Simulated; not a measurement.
# Cu: a two-dimensional strain map

The task, for Cu: strain the cell in the xy plane and along z independently.

Computed with an electronic-structure code (DFT PBE, scalar-relativistic, plane waves, PAW, unless a step's input says otherwise).

## Step 1: Starting point

Symmetry: Fm-3m, No. 225, cubic system. The conventional cell has a = 3.615 Å, b = 3.615 Å, c = 3.615 Å, α = 90.00°, β = 90.00°, γ = 90.00°. Cu (site symmetry m-3m) is surrounded by 12 Cu at 2.56 Å.

Structure file:

```cif
data_structure
_symmetry_space_group_name_H-M 'Fm-3m'
_symmetry_Int_Tables_number 225
_cell_length_a 3.6150
_cell_length_b 3.6150
_cell_length_c 3.6150
_cell_angle_alpha 90.000
_cell_angle_beta 90.000
_cell_angle_gamma 90.000
_cell_volume 47.24
loop_
_atom_site_label
_atom_site_type_symbol
_atom_site_symmetry_multiplicity
_atom_site_Wyckoff_symbol
_atom_site_fract_x
_atom_site_fract_y
_atom_site_fract_z
_atom_site_occupancy
Cu1 Cu 4 a 0.00000 0.00000 0.00000 1
```

No relaxation comes first: the listed cell is the starting point.

## Step 2: Zero of energy

The reference gives a free energy of -6625.1761 eV, pressure 1.78 GPa, largest force 0.000 eV/Å and gap on the mesh none (metal). It was computed beforehand with the settings of the runs below.

## Step 3: Next: a two-dimensional strain map

The cell is strained by p along both x and y and by q along z, with fractional coordinates fixed.

## Step 4: Point p = -0.030, q = -0.030

Contents of input.yaml:

```yaml
crystal:
  lattice:
    - [0.0, 1.753275, 1.753275]
    - [1.753275, 0.0, 1.753275]
    - [1.753275, 1.753275, 0.0]
  atoms:
    - { symbol: Cu, position: [0.0, 0.0, 0.0] }
basis:
  ecutwfc: 420
kpoints:
  mp_grid: { grid: [22, 22, 22] }
hamiltonian:
  xc: pbe
scf:
  occupations: { method: gaussian, width: 0.15 }
output:
  forces: true
  stress: true
  eigenvalues: true
```

On the command line:

```sh
dft run input.yaml --threads 1 --pin off --max-ram 2560MiB --backend cpu --events-out ev --progress --plain --runs-dir out
```

What it wrote (excerpt; [...] marks lines left out):

```text
Warning: RAYON_NUM_THREADS=1 ignored (pool sized by the plan → 1); use --threads N
[...]
Pseudopotentials: kind: paw
Pseudopotential: Cu, paw, valence charge 19, recommended cutoff 420 eV (normal), Cu.paw
Functional definition: PBE
[...]
Crystal: 1 atoms, lattice volume = 10.779 Å³
Basis set: ecut = 420 eV, 181 PW (Γ), exchange–correlation on 36×36×36 points (8 copies of the dense FFT grid, shifted against one another)
Bands: 14, of which v1, the nominal top of the filled ones, is band 10 counted from 1 (9 counted from 0)
Symmetry: 48 space group operations
Space group: Fm-3m (ITA 225), of the structure as read, at distance tolerance 2.2e-5 Å
k-points: 328 of 10648
[...]
SCF converged after 6 iterations
Free energy (F): -6625.114099 eV
[...]
E sigma→0 (E₀):  -6625.112719 eV
Entropy (-TS):   -0.002761 eV (-2.761 meV/atom)
Fermi energy:    18.860558 eV
[...]
--- Forces (eV/Å), atoms counted from 1 ---
  atom   1  Cu    -0.00000000     0.00000000    -0.00000000
[...]
--- Stress (GPa, compression-positive) ---
       18.974676       0.000000      -0.000000
        0.000000      18.974676       0.000000
       -0.000000       0.000000      18.974676
  P = ⅓ Tr σ = 18.9747 GPa (189.747 kbar)
--- Band table (eV; the first three rows and the last of 328) ---
  k-point 0: bands = ["-93.9778", "-51.2638", "-51.2638", "-51.2638", "8.6969", "15.5342", "15.5342", "15.5342", "16.4949", "16.4949", "42.1734", "45.3903", "45.3903", "45.3903"]
[...]
```

Run time: 2 s. Hardware: 1 thread of Intel Xeon Platinum 8488C (Sapphire Rapids), shared host; peak memory 0.38 GiB.

## Step 5: Point p = -0.030, q = 0.000

Edit input.yaml of step 4 so:

```diff
@@ -2,4 +2,4 @@
   lattice:
-    - [0.0, 1.753275, 1.753275]
-    - [1.753275, 0.0, 1.753275]
+    - [0.0, 1.753275, 1.8075]
+    - [1.753275, 0.0, 1.8075]
     - [1.753275, 1.753275, 0.0]
```

On the command line:

```sh
dft run input.yaml --threads 1 --pin off --max-ram 2560MiB --backend cpu --events-out ev --progress --plain --runs-dir out
```

What it wrote (excerpt; [...] marks lines left out):

```text
[...]
SCF converged after 6 iterations
Free energy (F): -6625.144959 eV
[...]
E sigma→0 (E₀):  -6625.143591 eV
Entropy (-TS):   -0.002736 eV (-2.736 meV/atom)
Fermi energy:    18.142557 eV
[...]
--- Forces (eV/Å), atoms counted from 1 ---
  atom   1  Cu    -0.00000000    -0.00000000     0.00000000
[...]
--- Stress (GPa, compression-positive) ---
       13.218988      -0.000000       0.000000
       -0.000000      13.218988       0.000000
        0.000000       0.000000      10.902042
  P = ⅓ Tr σ = 12.4467 GPa (124.467 kbar)
--- Band table (eV; the first three rows and the last of 834) ---
  k-point 0: bands = ["-94.6067", "-51.9028", "-51.9017", "-51.9017", "8.2343", "14.8181", "14.9846", "14.9846", "15.7572", "15.9240", "41.2389", "44.1017", "44.2563", "44.2563"]
[...]
```

Run time: 5 s. Hardware: 1 thread of Intel Xeon Platinum 8488C (Sapphire Rapids), shared host; peak memory 0.46 GiB.

## Step 6: p = -0.030, q = 0.030

Edit input.yaml of step 5 so:

```diff
@@ -2,4 +2,4 @@
   lattice:
-    - [0.0, 1.753275, 1.8075]
-    - [1.753275, 0.0, 1.8075]
+    - [0.0, 1.753275, 1.861725]
+    - [1.753275, 0.0, 1.861725]
     - [1.753275, 1.753275, 0.0]
```

On the command line:

```sh
dft run input.yaml --threads 1 --pin off --max-ram 2560MiB --backend cpu --events-out ev --progress --plain --runs-dir out
```

What it wrote (excerpt; [...] marks lines left out):

```text
Warning: RAYON_NUM_THREADS=1 ignored (pool sized by the plan → 1); use --threads N
[...]
[... 3 set-up lines as earlier in the session ...]
[...]
Crystal: 1 atoms, lattice volume = 11.446 Å³
Basis set: ecut = 420 eV, 231 PW (Γ), exchange–correlation on 36×36×36 points (8 copies of the dense FFT grid, shifted against one another)
[...]
--- Forces (eV/Å), atoms counted from 1 ---
  atom   1  Cu     0.00000000     0.00000000    -0.00000000
[...]
--- Stress (GPa, compression-positive) ---
        8.614519       0.000000       0.000000
        0.000000       8.614519       0.000000
        0.000000       0.000000       3.814615
  P = ⅓ Tr σ = 7.0146 GPa (70.146 kbar)
--- Band table (eV; the first three rows and the last of 834) ---
  k-point 0: bands = ["-95.1996", "-52.5044", "-52.5022", "-52.5022", "7.8015", "14.1468", "14.4684", "14.4684", "15.0586", "15.3794", "40.3849", "42.9382", "43.1697", "43.1697"]
[...]
```

Run time: 5 s. Hardware: 1 thread of Intel Xeon Platinum 8488C (Sapphire Rapids), shared host; peak memory 0.47 GiB.

## Step 7: Point p = 0.000, q = -0.030

Edit input.yaml of step 6 so:

```diff
@@ -2,5 +2,5 @@
   lattice:
-    - [0.0, 1.753275, 1.861725]
-    - [1.753275, 0.0, 1.861725]
-    - [1.753275, 1.753275, 0.0]
+    - [0.0, 1.8075, 1.753275]
+    - [1.8075, 0.0, 1.753275]
+    - [1.8075, 1.8075, 0.0]
   atoms:
```

On the command line:

```sh
dft run input.yaml --threads 1 --pin off --max-ram 2560MiB --backend cpu --events-out ev --progress --plain --runs-dir out
```

What it wrote (excerpt; [...] marks lines left out):

```text
[...]
SCF converged after 6 iterations
Free energy (F): -6625.165564 eV
[...]
E sigma→0 (E₀):  -6625.164177 eV
Entropy (-TS):   -0.002774 eV (-2.774 meV/atom)
Fermi energy:    17.445839 eV
[...]
--- Forces (eV/Å), atoms counted from 1 ---
  atom   1  Cu     0.00000000     0.00000000    -0.00000000
[...]
--- Stress (GPa, compression-positive) ---
        6.144006       0.000000       0.000000
        0.000000       6.144006       0.000000
        0.000000       0.000000       7.927259
  P = ⅓ Tr σ = 6.7384 GPa (67.384 kbar)
--- Band table (eV; the first three rows and the last of 834) ---
  k-point 0: bands = ["-95.2158", "-52.5203", "-52.5203", "-52.5188", "7.7880", "14.2901", "14.2901", "14.4409", "15.1333", "15.2856", "40.3059", "42.9879", "42.9879", "43.1254"]
[...]
```

Wall time 5.2 s (1 thread of Intel Xeon Platinum 8488C (Sapphire Rapids), shared host); peak memory 0.47 GiB.

## Step 8: Point p = 0.000, q = 0.030

Edit input.yaml of step 7 so:

```diff
@@ -2,4 +2,4 @@
   lattice:
-    - [0.0, 1.8075, 1.753275]
-    - [1.8075, 0.0, 1.753275]
+    - [0.0, 1.8075, 1.861725]
+    - [1.8075, 0.0, 1.861725]
     - [1.8075, 1.8075, 0.0]
```

On the command line:

```sh
dft run input.yaml --threads 1 --pin off --max-ram 2560MiB --backend cpu --events-out ev --progress --plain --runs-dir out
```

What it wrote (excerpt; [...] marks lines left out):

```text
[...]
SCF converged after 6 iterations
Free energy (F): -6625.174056 eV
[...]
E sigma→0 (E₀):  -6625.172644 eV
Entropy (-TS):   -0.002824 eV (-2.824 meV/atom)
Fermi energy:    16.141277 eV
[...]
--- Forces (eV/Å), atoms counted from 1 ---
  atom   1  Cu    -0.00000000    -0.00000000     0.00000000
[...]
--- Stress (GPa, compression-positive) ---
       -1.715855      -0.000000       0.000000
       -0.000000      -1.715855       0.000000
        0.000000       0.000000      -3.513510
  P = ⅓ Tr σ = -2.3151 GPa (-23.151 kbar)
--- Band table (eV; the first three rows and the last of 834) ---
  k-point 0: bands = ["-96.3629", "-53.6821", "-53.6816", "-53.6816", "6.9548", "13.1347", "13.2767", "13.2767", "13.9507", "14.0917", "38.5239", "40.7522", "40.8139", "40.8139"]
[...]
```

Wall time 5.2 s (1 thread of Intel Xeon Platinum 8488C (Sapphire Rapids), shared host); peak memory 0.47 GiB.

## Step 9: Point p = 0.030, q = -0.030

Edit input.yaml of step 8 so:

```diff
@@ -2,5 +2,5 @@
   lattice:
-    - [0.0, 1.8075, 1.861725]
-    - [1.8075, 0.0, 1.861725]
-    - [1.8075, 1.8075, 0.0]
+    - [0.0, 1.861725, 1.753275]
+    - [1.861725, 0.0, 1.753275]
+    - [1.861725, 1.861725, 0.0]
   atoms:
```

On the command line:

```sh
dft run input.yaml --threads 1 --pin off --max-ram 2560MiB --backend cpu --events-out ev --progress --plain --runs-dir out
```

What it wrote (excerpt; [...] marks lines left out):

```text
[...]
SCF converged after 6 iterations
Free energy (F): -6625.171132 eV
[...]
E sigma→0 (E₀):  -6625.169623 eV
Entropy (-TS):   -0.003018 eV (-3.018 meV/atom)
Fermi energy:    16.163883 eV
[...]
--- Forces (eV/Å), atoms counted from 1 ---
  atom   1  Cu    -0.00000000     0.00000000     0.00000000
[...]
--- Stress (GPa, compression-positive) ---
       -3.031953       0.000000       0.000000
        0.000000      -3.031953       0.000000
        0.000000       0.000000      -0.358548
  P = ⅓ Tr σ = -2.1408 GPa (-21.408 kbar)
--- Band table (eV; the first three rows and the last of 834) ---
  k-point 0: bands = ["-96.3469", "-53.6661", "-53.6661", "-53.6637", "6.9672", "13.1620", "13.1620", "13.4269", "13.8962", "14.1634", "38.6026", "40.8016", "40.8016", "40.9715"]
[...]
```

Wall time 5.3 s (1 thread of Intel Xeon Platinum 8488C (Sapphire Rapids), shared host); peak memory 0.47 GiB.

## Step 10: Point p = 0.030, q = 0.000

Edit input.yaml of step 9 so:

```diff
@@ -2,4 +2,4 @@
   lattice:
-    - [0.0, 1.861725, 1.753275]
-    - [1.861725, 0.0, 1.753275]
+    - [0.0, 1.861725, 1.8075]
+    - [1.861725, 0.0, 1.8075]
     - [1.861725, 1.861725, 0.0]
@@ -19 +19,5 @@
   eigenvalues: true
+  write_density: true
+  write_potential: true
+  elf: true
+  volumetric_format: npy
```

On the command line:

```sh
dft run input.yaml --threads 1 --pin off --max-ram 2560MiB --backend cpu --events-out ev --progress --plain --runs-dir out
```

What it wrote (excerpt; [...] marks lines left out):

```text
[...]
SCF converged after 6 iterations
Free energy (F): -6625.164776 eV
[...]
E sigma→0 (E₀):  -6625.163301 eV
Entropy (-TS):   -0.002950 eV (-2.950 meV/atom)
Fermi energy:    15.528498 eV
[...]
--- Forces (eV/Å), atoms counted from 1 ---
  atom   1  Cu     0.00000000     0.00000000    -0.00000000
[...]
--- Stress (GPa, compression-positive) ---
       -6.315762       0.000000       0.000000
        0.000000      -6.315762       0.000000
        0.000000       0.000000      -4.945013
  P = ⅓ Tr σ = -5.8588 GPa (-58.588 kbar)
--- Band table (eV; the first three rows and the last of 834) ---
  k-point 0: bands = ["-96.9024", "-54.2280", "-54.2280", "-54.2271", "6.5659", "12.6630", "12.6630", "12.7919", "13.3972", "13.5263", "37.6748", "39.7075", "39.7075", "39.7601"]
[...]
```

It took 7.4 s on 1 thread of Intel Xeon Platinum 8488C (Sapphire Rapids), shared host; peak memory 0.48 GiB.

Axes a, b and c in the maps are those of this run's conventional cell (a, b, c = 2.633, 2.633, 3.615 Å).

Density in a lattice plane of the grid's cell (edges 2.63 and 3.62 Å, at 0.000 of the third edge), which holds Cu.

Ten even steps from '0' (0.13 e/Å³) to '9' (70.06 e/Å³):
```
653100000000000135
321000000000000012
100000000000000000
000000000000000000
000000000000000000
000000000000000000
000000000000000000
000000000000000000
000000000000000000
000000000000000000
000000000000000000
000000000000000000
000000000000000000
000000000000000000
000000000000000000
000000000000000000
100000000000000000
321000000000000012
653100000000000135
974200000000000247
```
Columns run along the first of these edges and rows up along the second, over one cell in 18 and 20 even steps from the bottom left corner. Atoms in the plane (fractional): Cu at (0.00, 0.00).

ELF in the same plane.

Ten even steps from '0' (0.17) to '9' (0.93):
```
985310000000001358
543100000100000134
211000000100000011
000000001110000000
000000011111000000
000000111111100000
000001111111110000
000011111111111000
000001000000010000
000000000000000000
000001000000010000
000011111111111000
000001111111110000
000000111111100000
000000011111000000
000000001110000000
211000000100000011
543100000100000134
985310000000001358
996410000000001469
```
Columns run along the first of these edges and rows up along the second, over one cell in 18 and 20 even steps from the bottom left corner. Atoms in the plane (fractional): Cu at (0.00, 0.00).

Both are smooth fields of the valence electrons: close to the nuclei they are not physical.

## Step 11: At p = 0.030, q = 0.030

Contents of input.yaml:

```yaml
crystal:
  lattice:
    - [0.0, 1.861725, 1.861725]
    - [1.861725, 0.0, 1.861725]
    - [1.861725, 1.861725, 0.0]
  atoms:
    - { symbol: Cu, position: [0.0, 0.0, 0.0] }
basis:
  ecutwfc: 420
kpoints:
  mp_grid: { grid: [22, 22, 22] }
hamiltonian:
  xc: pbe
scf:
  occupations: { method: gaussian, width: 0.15 }
output:
  forces: true
  stress: true
  eigenvalues: true
```

On the command line:

```sh
dft run input.yaml --threads 1 --pin off --max-ram 2560MiB --backend cpu --events-out ev --progress --plain --runs-dir out
```

What it wrote (excerpt; [...] marks lines left out):

```text
[...]
SCF converged after 6 iterations
Free energy (F): -6625.148415 eV
[...]
E sigma→0 (E₀):  -6625.146914 eV
Entropy (-TS):   -0.003003 eV (-3.003 meV/atom)
Fermi energy:    14.936154 eV
[...]
--- Forces (eV/Å), atoms counted from 1 ---
  atom   1  Cu    -0.00000000     0.00000000    -0.00000000
[...]
--- Stress (GPa, compression-positive) ---
       -8.891424       0.000000       0.000000
        0.000000      -8.891424      -0.000000
        0.000000      -0.000000      -8.891424
  P = ⅓ Tr σ = -8.8914 GPa (-88.914 kbar)
--- Band table (eV; the first three rows and the last of 328) ---
  k-point 0: bands = ["-97.4252", "-54.7566", "-54.7566", "-54.7566", "6.1905", "12.1964", "12.1964", "12.1964", "12.9216", "12.9216", "36.8272", "38.6673", "38.6673", "38.6673"]
[...]
```

Run time: 2.1 s. Hardware: 1 thread of Intel Xeon Platinum 8488C (Sapphire Rapids), shared host; peak memory 0.39 GiB.

## Step 12: At p = -0.030, q = -0.015

Edit input.yaml of step 11 so:

```diff
@@ -2,5 +2,5 @@
   lattice:
-    - [0.0, 1.861725, 1.861725]
-    - [1.861725, 0.0, 1.861725]
-    - [1.861725, 1.861725, 0.0]
+    - [0.0, 1.753275, 1.7803875]
+    - [1.753275, 0.0, 1.7803875]
+    - [1.753275, 1.753275, 0.0]
   atoms:
```

On the command line:

```sh
dft run input.yaml --threads 1 --pin off --max-ram 2560MiB --backend cpu --events-out ev --progress --plain --runs-dir out
```

What it wrote (excerpt; [...] marks lines left out):

```text
[...]
SCF converged after 6 iterations
Free energy (F): -6625.131629 eV
[...]
E sigma→0 (E₀):  -6625.130249 eV
Entropy (-TS):   -0.002759 eV (-2.759 meV/atom)
Fermi energy:    18.495599 eV
[...]
--- Forces (eV/Å), atoms counted from 1 ---
  atom   1  Cu    -0.00000000     0.00000000     0.00000000
[...]
--- Stress (GPa, compression-positive) ---
       15.960876       0.000000       0.000000
        0.000000      15.960876       0.000000
        0.000000       0.000000      14.773866
  P = ⅓ Tr σ = 15.5652 GPa (155.652 kbar)
--- Band table (eV; the first three rows and the last of 834) ---
  k-point 0: bands = ["-94.2968", "-51.5882", "-51.5875", "-51.5875", "8.4617", "15.1704", "15.2550", "15.2550", "16.1211", "16.2063", "41.6954", "44.7280", "44.8166", "44.8166"]
[...]
```

It took 5 s on 1 thread of Intel Xeon Platinum 8488C (Sapphire Rapids), shared host; peak memory 0.46 GiB.

## Step 13: At p = -0.030, q = 0.015

Edit input.yaml of step 12 so:

```diff
@@ -2,4 +2,4 @@
   lattice:
-    - [0.0, 1.753275, 1.7803875]
-    - [1.753275, 0.0, 1.7803875]
+    - [0.0, 1.753275, 1.8346125]
+    - [1.753275, 0.0, 1.8346125]
     - [1.753275, 1.753275, 0.0]
```

On the command line:

```sh
dft run input.yaml --threads 1 --pin off --max-ram 2560MiB --backend cpu --events-out ev --progress --plain --runs-dir out
```

What it wrote (excerpt; [...] marks lines left out):

```text
[...]
SCF converged after 6 iterations
Free energy (F): -6625.154390 eV
[...]
E sigma→0 (E₀):  -6625.153048 eV
Entropy (-TS):   -0.002683 eV (-2.683 meV/atom)
Fermi energy:    17.802429 eV
[...]
--- Forces (eV/Å), atoms counted from 1 ---
  atom   1  Cu    -0.00000000     0.00000000    -0.00000000
[...]
--- Stress (GPa, compression-positive) ---
       10.773142       0.000000       0.000000
        0.000000      10.773142       0.000000
        0.000000      -0.000000       7.256144
  P = ⅓ Tr σ = 9.6008 GPa (96.008 kbar)
--- Band table (eV; the first three rows and the last of 834) ---
  k-point 0: bands = ["-94.9076", "-52.2082", "-52.2066", "-52.2066", "8.0143", "14.4770", "14.7225", "14.7225", "15.4030", "15.6483", "40.8025", "43.5059", "43.7060", "43.7060"]
[...]
```

It took 4.9 s on 1 thread of Intel Xeon Platinum 8488C (Sapphire Rapids), shared host; peak memory 0.47 GiB.

## Step 14: p = -0.015, q = -0.030

Edit input.yaml of step 13 so:

```diff
@@ -2,5 +2,5 @@
   lattice:
-    - [0.0, 1.753275, 1.8346125]
-    - [1.753275, 0.0, 1.8346125]
-    - [1.753275, 1.753275, 0.0]
+    - [0.0, 1.7803875, 1.753275]
+    - [1.7803875, 0.0, 1.753275]
+    - [1.7803875, 1.7803875, 0.0]
   atoms:
```

On the command line:

```sh
dft run input.yaml --threads 1 --pin off --max-ram 2560MiB --backend cpu --events-out ev --progress --plain --runs-dir out
```

What it wrote (excerpt; [...] marks lines left out):

```text
[...]
SCF converged after 6 iterations
Free energy (F): -6625.146394 eV
[...]
E sigma→0 (E₀):  -6625.145026 eV
Entropy (-TS):   -0.002737 eV (-2.737 meV/atom)
Fermi energy:    18.136107 eV
[...]
--- Forces (eV/Å), atoms counted from 1 ---
  atom   1  Cu     0.00000000    -0.00000000     0.00000000
[...]
--- Stress (GPa, compression-positive) ---
       12.037786       0.000000       0.000000
        0.000000      12.037786       0.000000
        0.000000      -0.000000      13.050119
  P = ⅓ Tr σ = 12.3752 GPa (123.752 kbar)
--- Band table (eV; the first three rows and the last of 834) ---
  k-point 0: bands = ["-94.6109", "-51.9067", "-51.9067", "-51.9059", "8.2306", "14.8967", "14.8967", "14.9772", "15.7977", "15.8790", "41.2179", "44.1598", "44.1598", "44.2433"]
[...]
```

Wall time 5.1 s (1 thread of Intel Xeon Platinum 8488C (Sapphire Rapids), shared host); peak memory 0.46 GiB.

## Step 15: Point p = -0.015, q = 0.000

Edit input.yaml of step 14 so:

```diff
@@ -2,4 +2,4 @@
   lattice:
-    - [0.0, 1.7803875, 1.753275]
-    - [1.7803875, 0.0, 1.753275]
+    - [0.0, 1.7803875, 1.8075]
+    - [1.7803875, 0.0, 1.8075]
     - [1.7803875, 1.7803875, 0.0]
```

On the command line:

```sh
dft run input.yaml --threads 1 --pin off --max-ram 2560MiB --backend cpu --events-out ev --progress --plain --runs-dir out
```

What it wrote (excerpt; [...] marks lines left out):

```text
[...]
SCF converged after 6 iterations
Free energy (F): -6625.166640 eV
[...]
E sigma→0 (E₀):  -6625.165261 eV
Entropy (-TS):   -0.002757 eV (-2.757 meV/atom)
Fermi energy:    17.439917 eV
[...]
--- Forces (eV/Å), atoms counted from 1 ---
  atom   1  Cu     0.00000000     0.00000000     0.00000000
[...]
--- Stress (GPa, compression-positive) ---
        7.020938      -0.000000       0.000000
       -0.000000       7.020938       0.000000
        0.000000       0.000000       5.989528
  P = ⅓ Tr σ = 6.6771 GPa (66.771 kbar)
--- Band table (eV; the first three rows and the last of 834) ---
  k-point 0: bands = ["-95.2203", "-52.5247", "-52.5242", "-52.5242", "7.7845", "14.2825", "14.3607", "14.3607", "15.1680", "15.2462", "40.2850", "42.9759", "43.0367", "43.0367"]
[...]
```

It took 4.9 s on 1 thread of Intel Xeon Platinum 8488C (Sapphire Rapids), shared host; peak memory 0.47 GiB.

## Step 16: p = -0.015, q = 0.030

Edit input.yaml of step 15 so:

```diff
@@ -2,4 +2,4 @@
   lattice:
-    - [0.0, 1.7803875, 1.8075]
-    - [1.7803875, 0.0, 1.8075]
+    - [0.0, 1.7803875, 1.861725]
+    - [1.7803875, 0.0, 1.861725]
     - [1.7803875, 1.7803875, 0.0]
```

On the command line:

```sh
dft run input.yaml --threads 1 --pin off --max-ram 2560MiB --backend cpu --events-out ev --progress --plain --runs-dir out
```

What it wrote (excerpt; [...] marks lines left out):

```text
[...]
SCF converged after 6 iterations
Free energy (F): -6625.172813 eV
[...]
E sigma→0 (E₀):  -6625.171431 eV
Entropy (-TS):   -0.002764 eV (-2.764 meV/atom)
Fermi energy:    16.790160 eV
[...]
--- Forces (eV/Å), atoms counted from 1 ---
  atom   1  Cu     0.00000000     0.00000000    -0.00000000
[...]
--- Stress (GPa, compression-positive) ---
        2.965095       0.000000       0.000000
        0.000000       2.965095      -0.000000
        0.000000       0.000000      -0.090675
  P = ⅓ Tr σ = 1.9465 GPa (19.465 kbar)
--- Band table (eV; the first three rows and the last of 834) ---
  k-point 0: bands = ["-95.7949", "-53.1071", "-53.1061", "-53.1061", "7.3671", "13.6308", "13.8576", "13.8576", "14.4942", "14.7196", "39.4327", "41.8346", "41.9644", "41.9644"]
[...]
```

Run time: 5.1 s. Hardware: 1 thread of Intel Xeon Platinum 8488C (Sapphire Rapids), shared host; peak memory 0.47 GiB.

[end of part 1 of 2]
